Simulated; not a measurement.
# Ba: single points about a listed cell, part 2 of 2

A set of self-consistent runs on Ba under further strains and shifts, other functionals, to map its energy surface near the listed cell.

DFT PBE, scalar-relativistic, plane waves, PAW. Earlier steps stand in the parts before.

### Step 11. Another functional, on a distorted cell: r2SCAN

What differs from the listed cell: strain xx, yy, zz, yz, xz, xy = -2.1, -2.1, -2.1, +0.0, +0.0, +0.0 %.

input.yaml

```yaml
crystal:
  lattice:
    - [-2.4482, 2.4482, 2.4482]
    - [2.4482, -2.4482, 2.4482]
    - [2.4482, 2.4482, -2.4482]
  atoms:
    - { symbol: Ba, position: [0.0, 0.0, 0.0] }
basis:
  ecutwfc: 500
kpoints:
  mp_grid: { grid: [12, 12, 12] }
hamiltonian:
  xc: r2scan
scf:
  occupations: { method: gaussian, width: 0.1 }
output:
  forces: true
  stress: true
  eigenvalues: true
  populations: true
```

Command:

```sh
$ dft run input.yaml --threads 1 --pin off --max-ram 1331MiB --backend cpu --events-out ev --progress --plain --runs-dir out
```

The log of the run, cut to the lines that bear on the results:

```text
Warning: RAYON_NUM_THREADS=1 ignored (pool sized by the plan → 1); use --threads N
[...]
Pseudopotentials: kind: paw
Pseudopotential: Ba, paw, valence charge 10, recommended cutoff 500 eV (meta_gga), Ba.paw
Functional definition: r2SCAN
[...]
Crystal: 1 atoms, lattice volume = 58.695 Å³
Basis set: ecut = 500 eV, 1481 PW (Γ), exchange–correlation on 128×128×128 points (64 copies of the dense FFT grid, shifted against one another)
Bands: 9, of which v1, the nominal top of the filled ones, is band 5 counted from 1 (4 counted from 0)
Symmetry: 48 space group operations
Space group: Im-3m (ITA 229), of the structure as read, at distance tolerance 3.9e-5 Å
k-points: 72 of 1728
[...]
SCF iter   1: F=—  HF=-5964.388882 eV  |F-HF|=—  |Δ(HF+E_count)|=         —  Δρ=3.12e-3  dr2=1.05e-2  dr2_τ=1.27e-3  ethr=1.77e-3  ⟨swp⟩=7.5  Hψ=6301  notcnv=0
[...]
SCF iter   6: F=-5964.444467 eV  HF=-5964.444467 eV  |F-HF|=5.74e-8  |Δ(HF+E_count)|=   8.08e-7  Δρ=1.06e-5  dr2=7.91e-8  dr2_τ=1.31e-9  ethr=1.00e-9  ⟨swp⟩=6.7  Hψ=4037  notcnv=0
[...]
SCF converged after 6 iterations
Free energy (F): -5964.444467 eV
[...]
E sigma→0 (E₀):  -5964.441897 eV
Entropy (-TS):   -0.005139 eV (-5.139 meV/atom)
Fermi energy:    6.450722 eV
[...]
--- Forces (eV/Å), atoms counted from 1 ---
  atom   1  Ba     0.00000000     0.00000000     0.00000000
[...]
--- Stress (GPa, compression-positive) ---
        0.965772      -0.000000       0.000000
        0.000000       0.965772       0.000000
       -0.000000      -0.000000       0.965772
  P = ⅓ Tr σ = 0.9658 GPa (9.658 kbar)
--- Band table (eV; the first three rows and the last of 72) ---
  k-point 0: bands = ["-23.3105", "-7.8167", "-7.8167", "-7.8167", "3.5855", "8.6822", "8.6822", "8.6822", "10.1062"]
[...]
--- Löwdin populations: 1 site ---
  site symbol       q [e]
     0     Ba      9.3445
  spilling = 0.065549 (of n_electrons = 10.000000)
```

Run time: 9.6 s. Hardware: 1 thread of an Arm CPU, shared host; peak memory 0.47 GiB.

By site:

```tsv
atom	Löwdin electrons
Ba1	9.34
```

The Löwdin counts miss 0.66 of the 10 electrons, which the atomic orbitals do not span, so they are no charges.

### Step 12. Variant: occupations.width 0.005, dr2_threshold 1.0e-06

Edit input.yaml of step 11 so:

```diff
@@ -14,7 +14,7 @@
 scf:
-  occupations: { method: gaussian, width: 0.1 }
+  occupations: { method: gaussian, width: 0.005 }
+  convergence: { dr2_threshold: 1.0e-06 }
 output:
   forces: true
+  eigenvalues: true
   stress: true
-  eigenvalues: true
-  populations: true
```

Command:

```sh
$ dft run input.yaml --threads 1 --pin off --max-ram 1331MiB --backend cpu --events-out ev --progress --plain --runs-dir out
```

The log of the run, cut to the lines that bear on the results:

```text
Warning: scf.convergence.dr2_threshold = 1e-6 eV is looser than this run's default, which is 1e-7 eV or tighter. The error in the forces grows as the threshold's square root, so leave the key out unless less accurate forces are enough
Warning: output.stress: scf.convergence.dr2_threshold = 1e-6 eV is looser than the 1e-10 eV advised for a printed stress (1e-10 eV for each atom of the cell: 1). What an SCF threshold leaves in a stress goes as its square root, and in the free energy as the threshold itself, and one [...]
Warning: RAYON_NUM_THREADS=1 ignored (pool sized by the plan → 1); use --threads N
[...]
[... 3 set-up lines as earlier in the session ...]
[...]
Crystal: 1 atoms, lattice volume = 58.695 Å³
Basis set: ecut = 500 eV, 1481 PW (Γ), exchange–correlation on 128×128×128 points (64 copies of the dense FFT grid, shifted against one another)
Bands: 9, of which v1, the nominal top of the filled ones, is band 5 counted from 1 (4 counted from 0)
[... 2 set-up lines as earlier in the session ...]
k-points: 72 of 1728
[...]
SCF iter   1: F=—  HF=-5964.386163 eV  |F-HF|=—  |Δ(HF+E_count)|=         —  Δρ=3.16e-3  dr2=1.08e-2  dr2_τ=1.28e-3  ethr=1.77e-3  ⟨swp⟩=8.5  Hψ=6809  notcnv=0
[...]
SCF iter   6: F=-5964.441916 eV  HF=-5964.441916 eV  |F-HF|=1.20e-9  |Δ(HF+E_count)|=   2.06e-7  Δρ=1.23e-6  dr2=8.13e-10  dr2_τ=3.32e-11  ethr=1.23e-9  ⟨swp⟩=3.1  Hψ=2449  notcnv=0
[...]
SCF converged after 6 iterations
Free energy (F): -5964.441916 eV
[...]
E sigma→0 (E₀):  -5964.441912 eV
Entropy (-TS):   -0.000009 eV (-0.009 meV/atom)
Fermi energy:    6.431755 eV
[...]
--- Forces (eV/Å), atoms counted from 1 ---
  atom   1  Ba     0.00000000    -0.00000000     0.00000000
[...]
--- Stress (GPa, compression-positive) ---
        0.941926       0.000000      -0.000000
       -0.000000       0.941926       0.000000
        0.000000       0.000000       0.941926
  P = ⅓ Tr σ = 0.9419 GPa (9.419 kbar)
--- Band table (eV; the first three rows and the last of 72) ---
  k-point 0: bands = ["-23.3109", "-7.8171", "-7.8171", "-7.8171", "3.5860", "8.6825", "8.6825", "8.6825", "10.1049"]
[...]
```

Wall time 8.4 s (1 thread of an Arm CPU, shared host); peak memory 0.48 GiB.

```tsv
run	ending	energy change	pressure (GPa)	gap (eV)	force (eV/Å)	cycles	time
step 11	converged	0	1.0	0.00	0.00	6	9.6 s
variant	converged	0.0 meV/atom (σ→0)	0.9	0.00	0.00	6	8.4 s
```

Changing the smearing and convergence setting hardly moves the energy: 0.0 meV/atom.

### Step 13. Summary of results

This closing draws on all 2 parts.

| step | case | energy (meV/atom) | pressure (GPa) | largest force (eV/Å) | gap on the mesh (eV) |
| --- | --- | --- | --- | --- | --- |
|  | listed cell, run earlier | 0 | 0.1 | 0.00 | 0.00 |
| 2 | functional and cell changed: r2SCAN | n/a | -0.6 | 0.00 | 0.00 |
| 5 | a change within a subgroup | +64.9 | 0.1 | 0.00 | 0.00 |
| 7 | a change within a subgroup | +8.8* | 0.5 | 0.00 | 0.00 |
| 10 | a distortion that keeps the symmetry | -0.0 | -0.1 | 0.00 | 0.00 |
| 11 | another functional, on a distorted cell: r2SCAN | n/a | 1.0 | 0.00 | 0.00 |

Energies are counted from the listed cell, with the smearing taken to zero; a star marks another k mesh, which can shift energies by itself, so starred rows don't rank against the others. Other atoms or functionals have another zero of energy (n/a). A gap of 0.00 means none on the mesh at this level.

**Reading.** The listed cell carries 0.1 GPa and forces up to 0.00 eV/Å at this level, so it is close to this functional's equilibrium. The lowest comparable point ties with the listed cell within 3 meV/atom. The costliest is step 5, at 65 meV/atom. The distorted cells of the listed formula and level show no gap on the mesh.
